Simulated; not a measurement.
# The iron atom (quintet): density functionals in def2-TZVPD, part 2 of 2

Gaussian basis; def2-TZVPD, all electrons in the functionals, frozen cores in the correlation of double hybrids and RPA. The steps go on from the part before.

### 12 BHLYP (unrestricted)

The input, in.yaml:

```yaml
crystal:
  periodic: [false, false, false]
  atoms:
    - {symbol: Fe, position_ang: [0.000000, 0.000000, 0.000000]}
basis:
  gaussian: {orbitals: def2-TZVPD}
magnetization: {spin_polarized: true, initial_magnetization: 4}
hamiltonian: {xc: {name: BHLYP}}
```

Command:

```console
$ dft run in.yaml --threads 1 --pin off --events-out ev --progress --plain --max-ram 2393MiB
```

Standard output:

```text
Functional definition: BHLYP
  name "BHLYP"
  cite "Becke, J. Chem. Phys. 98, 1372 (1993) doi:10.1063/1.464304"
  cite "Becke, Phys. Rev. A 38, 3098 (1988) doi:10.1103/PhysRevA.38.3098"
  cite "Lee, Yang & Parr, Phys. Rev. B 37, 785 (1988) doi:10.1103/PhysRevB.37.785"
  parameter a = 0.5
  exchange = (1 - a)*b88_x + a*exact_x
  correlation = lyp_c
318 factors; integrals over basis functions are off by at most 8.2e-5 eV
mean field evaluation 1: about -34379.7826 eV, gradient 4.4e1 eV
mean field evaluation 2: about -34333.8278 eV, gradient 1.3e2 eV
mean field evaluation 4: about -34383.9208 eV, gradient 2.0e0 eV
mean field evaluation 8: about -34384.4315 eV, gradient 2.4e0 eV
mean field evaluation 16: about -34385.5185 eV, gradient 1.3e-3 eV
mean field evaluation 32: about -34385.5184 eV, gradient 1.0e-2 eV
mean field -34385.51846317 eV, -1263.6444961801 hartree, gradient 4.6e-6 eV, S^2 6.007498; 3 other end points of the search recorded, 0 dependent functions left out
reference -34385.51856293 eV, -1263.6444998462 hartree; 15, 11 occupied and 33, 37 virtual orbitals, 318 factors
Total energy: -34385.51856293 eV, -1263.6444998462 hartree
```

Run time: 2.4 s. Hardware: 1 thread of Intel Xeon Platinum 8375C at 2.90GHz, shared host.

From the report: ⟨S²⟩ of the determinant 6.007 (pure quintet: 6.00).

### 13 CAM-B3LYP (unrestricted)

Edit in.yaml of step 12 so:

```diff
@@ -7,2 +7,2 @@
 magnetization: {spin_polarized: true, initial_magnetization: 4}
-hamiltonian: {xc: {name: BHLYP}}
+hamiltonian: {xc: {name: CAM-B3LYP}}
```

Same command.

Standard output (excerpt; [...] marks lines left out):

```text
Functional definition: CAM-B3LYP
  name "CAM-B3LYP"
  cite "Yanai, Tew & Handy, Chem. Phys. Lett. 393, 51 (2004) doi:10.1016/j.cplett.2004.06.011"
  cite "Iikura, Tsuneda, Yanai & Hirao, J. Chem. Phys. 115, 3540 (2001) doi:10.1063/1.1383587"
  cite "Becke, Phys. Rev. A 38, 3098 (1988) doi:10.1103/PhysRevA.38.3098"
  cite "Lee, Yang & Parr, Phys. Rev. B 37, 785 (1988) doi:10.1103/PhysRevB.37.785"
  cite "Vosko, Wilk & Nusair, Can. J. Phys. 58, 1200 (1980) doi:10.1139/p80-159"
[...]
  # Exact exchange under (alpha + beta erf(omega r))/r, Becke's under what is left of 1/r.
[...]
318 factors; integrals over basis functions are off by at most 8.2e-5 eV
73 factors; integrals over basis functions are off by at most 3.2e-4 eV
[...]
mean field -34387.87489705 eV, -1263.7310935279 hartree, gradient 6.4e-6 eV, S^2 6.007425; 4 other end points of the search recorded, 0 dependent functions left out
reference -34387.87496885 eV, -1263.7310961663 hartree; 15, 11 occupied and 33, 37 virtual orbitals, 318 factors
Total energy: -34387.87496885 eV, -1263.7310961663 hartree
```

Wall time 3.2 s (1 thread of Intel Xeon Platinum 8375C at 2.90GHz, shared host).

From the report: ⟨S²⟩ of the determinant 6.007 (pure quintet: 6.00).

### 14 wB97X-V (unrestricted)

Edit in.yaml of step 13 so:

```diff
@@ -7,2 +7,2 @@
 magnetization: {spin_polarized: true, initial_magnetization: 4}
-hamiltonian: {xc: {name: CAM-B3LYP}}
+hamiltonian: {xc: {name: wB97X-V}}
```

Launched as before.

Standard output (excerpt; [...] marks lines left out):

```text
Functional definition: wB97X-V
  name "wB97X-V"
  cite "Mardirossian & Head-Gordon, Phys. Chem. Chem. Phys. 16, 9904 (2014) doi:10.1039/C3CP54374A"
  cite "Becke, J. Chem. Phys. 107, 8554 (1997) doi:10.1063/1.475007"
  cite "Vydrov & Van Voorhis, J. Chem. Phys. 133, 244103 (2010) doi:10.1063/1.3521275"
[...]
      + integral(e_c_pw_opposite_spin*poly(b97_u_opposite, cos0, cos1)) + vv10(b, c)
318 factors; integrals over basis functions are off by at most 8.2e-5 eV
73 factors; integrals over basis functions are off by at most 1.5e-4 eV
[...]
mean field -34381.62180166 eV, -1263.5012965106 hartree, gradient 6.0e-6 eV, S^2 6.006801; 4 other end points of the search recorded, 0 dependent functions left out
reference -34381.62180051 eV, -1263.5012964686 hartree; 15, 11 occupied and 33, 37 virtual orbitals, 318 factors
Total energy: -34381.62180051 eV, -1263.5012964686 hartree
```

Wall time 7 s (1 thread of Intel Xeon Platinum 8375C at 2.90GHz, shared host).

From the report: ⟨S²⟩ of the determinant 6.007 (pure quintet: 6.00).

### 15 wB97M-V (unrestricted)

Edit in.yaml of step 14 so:

```diff
@@ -7,2 +7,3 @@
 magnetization: {spin_polarized: true, initial_magnetization: 4}
-hamiltonian: {xc: {name: wB97X-V}}
+hamiltonian: {xc: {name: wB97M-V}}
+output: {orbitals: {seedname: orbitals}}
```

Same command.

Standard output (excerpt; [...] marks lines left out):

```text
Functional definition: wB97M-V
  name "wB97M-V"
  cite "Mardirossian & Head-Gordon, J. Chem. Phys. 144, 214110 (2016) doi:10.1063/1.4952647"
  cite "Becke, J. Chem. Phys. 107, 8554 (1997) doi:10.1063/1.475007"
  cite "Vydrov & Van Voorhis, J. Chem. Phys. 133, 244103 (2010) doi:10.1063/1.3521275"
  # Of w^i u^j: cxij and so on, Table III.
[...]
  gx(w, u) = 1 - cx + cx01*u + cx10*w
  gss(w, u) = css00 + css04*u^4 + css10*w + css20*w^2 + css43*w^4*u^3
  gos(w, u) = cos00 + cos10*w + (cos20 + cos21*u)*w^2 + (cos60 + cos61*u)*w^6
[...]
      + integral(e_c_pw_mod_opposite_spin*gos(b97_w_opposite, b97_u_opposite)) + vv10(b, c)
318 factors; integrals over basis functions are off by at most 8.2e-5 eV
73 factors; integrals over basis functions are off by at most 1.5e-4 eV
[...]
mean field -34384.00693881 eV, -1263.5889486843 hartree, gradient 5.4e-6 eV, S^2 6.006085; 4 other end points of the search recorded, 0 dependent functions left out
reference -34384.00696784 eV, -1263.5889497510 hartree; 15, 11 occupied and 33, 37 virtual orbitals, 318 factors
Total energy: -34384.00696784 eV, -1263.5889497510 hartree
```

Run time: 7.5 s. Hardware: 1 thread of Intel Xeon Platinum 8375C at 2.90GHz, shared host.

From the report: ⟨S²⟩ of the determinant 6.006 (pure quintet: 6.00).

### 16 HSE06 (unrestricted)

Edit in.yaml of step 15 so:

```diff
@@ -7,3 +7,2 @@
 magnetization: {spin_polarized: true, initial_magnetization: 4}
-hamiltonian: {xc: {name: wB97M-V}}
-output: {orbitals: {seedname: orbitals}}
+hamiltonian: {xc: {name: HSE06}}
```

Same command.

Standard output (excerpt; [...] marks lines left out):

```text
Functional definition: HSE06
  name "HSE06"
  cite "Heyd, Scuseria & Ernzerhof, J. Chem. Phys. 118, 8207 (2003) doi:10.1063/1.1564060"
  cite "Krukau, Vydrov, Izmaylov & Scuseria, J. Chem. Phys. 125, 224106 (2006) doi:10.1063/1.2404663"
  cite "Heyd & Scuseria, J. Chem. Phys. 120, 7274 (2004) doi:10.1063/1.1668634"
  cite "Ernzerhof & Perdew, J. Chem. Phys. 109, 3313 (1998) doi:10.1063/1.476928"
  cite "Perdew, Burke & Ernzerhof, Phys. Rev. Lett. 77, 3865 (1996) doi:10.1103/PhysRevLett.77.3865"
  parent pbe
[...]
  # The whole range is PBE's own exchange, as in plane waves. The composition of these papers is wPBEh.
[...]
318 factors; integrals over basis functions are off by at most 8.2e-5 eV
35 factors; integrals over basis functions are off by at most 4.7e-5 eV
[...]
mean field -34379.66996990 eV, -1263.4295680165 hartree, gradient 3.2e-6 eV, S^2 6.009087; 5 other end points of the search recorded, 0 dependent functions left out
reference -34379.66999535 eV, -1263.4295689518 hartree; 15, 11 occupied and 33, 37 virtual orbitals, 318 factors
Total energy: -34379.66999535 eV, -1263.4295689518 hartree
```

Wall time 6 s (1 thread of Intel Xeon Platinum 8375C at 2.90GHz, shared host).

From the report: ⟨S²⟩ of the determinant 6.009 (pure quintet: 6.00).

### 17 B2PLYP (unrestricted)

Edit in.yaml of step 16 so:

```diff
@@ -7,2 +7,3 @@
 magnetization: {spin_polarized: true, initial_magnetization: 4}
-hamiltonian: {xc: {name: HSE06}}
+hamiltonian: {xc: {name: B2PLYP}}
+correlation: {electrons: outside_noble_gas}
```

Same command.

Standard output (excerpt; [...] marks lines left out):

```text
Functional definition: B2PLYP
  name "B2PLYP"
  cite "Grimme, J. Chem. Phys. 124, 034108 (2006) doi:10.1063/1.2148954"
  cite "Becke, Phys. Rev. A 38, 3098 (1988) doi:10.1103/PhysRevA.38.3098"
  cite "Lee, Yang & Parr, Phys. Rev. B 37, 785 (1988) doi:10.1103/PhysRevB.37.785"
[...]
318 factors; integrals over basis functions are off by at most 8.2e-5 eV
[...]
mean field -34376.90669801 eV, -1263.3280196477 hartree, gradient 7.1e-8 eV, S^2 6.009181; 4 other end points of the search recorded, 0 dependent functions left out
9 core orbitals not correlated: weight in the atoms' cores, before any rotation towards them, 1.000 or more for the frozen orbitals, at most 0.000 for the correlated occupied ones
reference -34376.90679071 eV, -1263.3280230544 hartree; 6, 2 occupied and 33, 37 virtual orbitals, 318 factors
second order -4.87414686 eV of doubles, -0.00000000 eV of singles
Total energy: -34378.22281037 eV, -1263.3763858846 hartree
```

It took 4.3 s on 1 thread of Intel Xeon Platinum 8375C at 2.90GHz, shared host.

From the report: ⟨S²⟩ of the determinant 6.009 (pure quintet: 6.00).

### 18 PBE-QIDH (unrestricted)

Edit in.yaml of step 17 so:

```diff
@@ -7,3 +7,3 @@
 magnetization: {spin_polarized: true, initial_magnetization: 4}
-hamiltonian: {xc: {name: B2PLYP}}
+hamiltonian: {xc: {name: PBE-QIDH}}
 correlation: {electrons: outside_noble_gas}
```

The command is unchanged.

Standard output (excerpt; [...] marks lines left out):

```text
Functional definition: PBE-QIDH
  name "PBE-QIDH"
  cite "Brémond, Sancho-García, Pérez-Jiménez & Adamo, J. Chem. Phys. 141, 031101 (2014) doi:10.1063/1.4890314"
  cite "Perdew, Burke & Ernzerhof, Phys. Rev. Lett. 77, 3865 (1996) doi:10.1103/PhysRevLett.77.3865"
[...]
318 factors; integrals over basis functions are off by at most 8.2e-5 eV
[...]
mean field -34371.36383046 eV, -1263.1243230223 hartree, gradient 1.9e-6 eV, S^2 6.011646; 6 other end points of the search recorded, 0 dependent functions left out
9 core orbitals not correlated: weight in the atoms' cores, before any rotation towards them, 1.000 or more for the frozen orbitals, at most 0.000 for the correlated occupied ones
reference -34371.36383803 eV, -1263.1243233003 hartree; 6, 2 occupied and 33, 37 virtual orbitals, 318 factors
second order -4.48750577 eV of doubles, -0.00000000 eV of singles
Total energy: -34372.85967328 eV, -1263.1792942321 hartree
```

Wall time 3.3 s (1 thread of Intel Xeon Platinum 8375C at 2.90GHz, shared host).

From the report: ⟨S²⟩ of the determinant 6.012 (pure quintet: 6.00).

### 19 RPA-PBE

The input, in.yaml:

```yaml
crystal:
  periodic: [false, false, false]
  atoms:
    - {symbol: Fe, position_ang: [0.000000, 0.000000, 0.000000]}
basis:
  gaussian: {orbitals: def2-TZVPD}
magnetization: {spin_polarized: true, initial_magnetization: 4}
hamiltonian: {xc: {name: PBE}}
correlation: {method: rpa, electrons: outside_noble_gas}
```

The command is unchanged.

Standard output (excerpt; [...] marks lines left out):

```text
Functional definition: PBE
  name "PBE"
  cite "Perdew, Burke & Ernzerhof, Phys. Rev. Lett. 77, 3865 (1996) doi:10.1103/PhysRevLett.77.3865"
  parent pbe
[...]
318 factors; integrals over basis functions are off by at most 8.2e-5 eV
[...]
mean field -34379.38815827 eV, -1263.4192116303 hartree, gradient 1.9e-6 eV, S^2 6.007773; 14 other end points of the search recorded, 0 dependent functions left out
9 core orbitals not correlated: weight in the atoms' cores, before any rotation towards them, 1.000 or more for the frozen orbitals, at most 0.000 for the correlated occupied ones
reference -34350.00138829 eV, -1262.3392677523 hartree; 6, 2 occupied and 33, 37 virtual orbitals, 318 factors
Total energy: -34358.78348920 eV, -1262.6620040081 hartree
```

Wall time 11 s (1 thread of Intel Xeon Platinum 8375C at 2.90GHz, shared host).

From the report: ⟨S²⟩ of the determinant 6.008 (pure quintet: 6.00).

### 20 Side by side

| functional | energy (eV) | ⟨S²⟩ | time |
| --- | --- | --- | --- |
| SPW92 | -34318.4565 | 6.008 | 3 s |
| PBE | -34379.3882 | 6.008 | 9.5 s |
| BLYP | -34387.7757 | 6.008 | 9.5 s |
| revPBE | -34383.2807 | 6.008 | 9 s |
| r2SCAN | -34385.2742 | 6.017 | 12 s |
| B97M-V | -34378.2457 | 6.009 | 19 s |
| PBE0 | -34379.8307 | 6.009 | 4.1 s |
| B3LYP | -34386.9685 | 6.009 | 4.7 s |
| r2SCANh | -34384.9271 | 6.020 | 4.8 s |
| r2SCAN0 | -34384.5410 | 6.018 | 6 s |
| BHLYP | -34385.5186 | 6.007 | 2.4 s |
| CAM-B3LYP | -34387.8750 | 6.007 | 3.2 s |
| wB97X-V | -34381.6218 | 6.007 | 7 s |
| wB97M-V | -34384.0070 | 6.006 | 7.5 s |
| HSE06 | -34379.6700 | 6.009 | 6 s |
| B2PLYP | -34378.2228 | 6.009 | 4.3 s |
| PBE-QIDH | -34372.8597 | 6.012 | 3.3 s |
| RPA-PBE | -34358.7835 | 6.008 | 11 s |

Orbital levels of the runs that wrote orbitals: PBE HOMO -3.85, LUMO -3.61 eV; PBE0 HOMO -5.42, LUMO -2.74 eV; wB97M-V HOMO -7.45, LUMO -0.07 eV.

### 21 What came out

This closing draws on all 2 parts.

| quantity | value |
| --- | --- |
| spread of total energies | 69.4 eV |
| quickest, slowest | BHLYP 2.4 s, B97M-V 19 s |

**Reading.** Total energies of different functionals can't be ranked; only differences within one functional count. These atomic energies are the zero for atomisation energies at the same level.
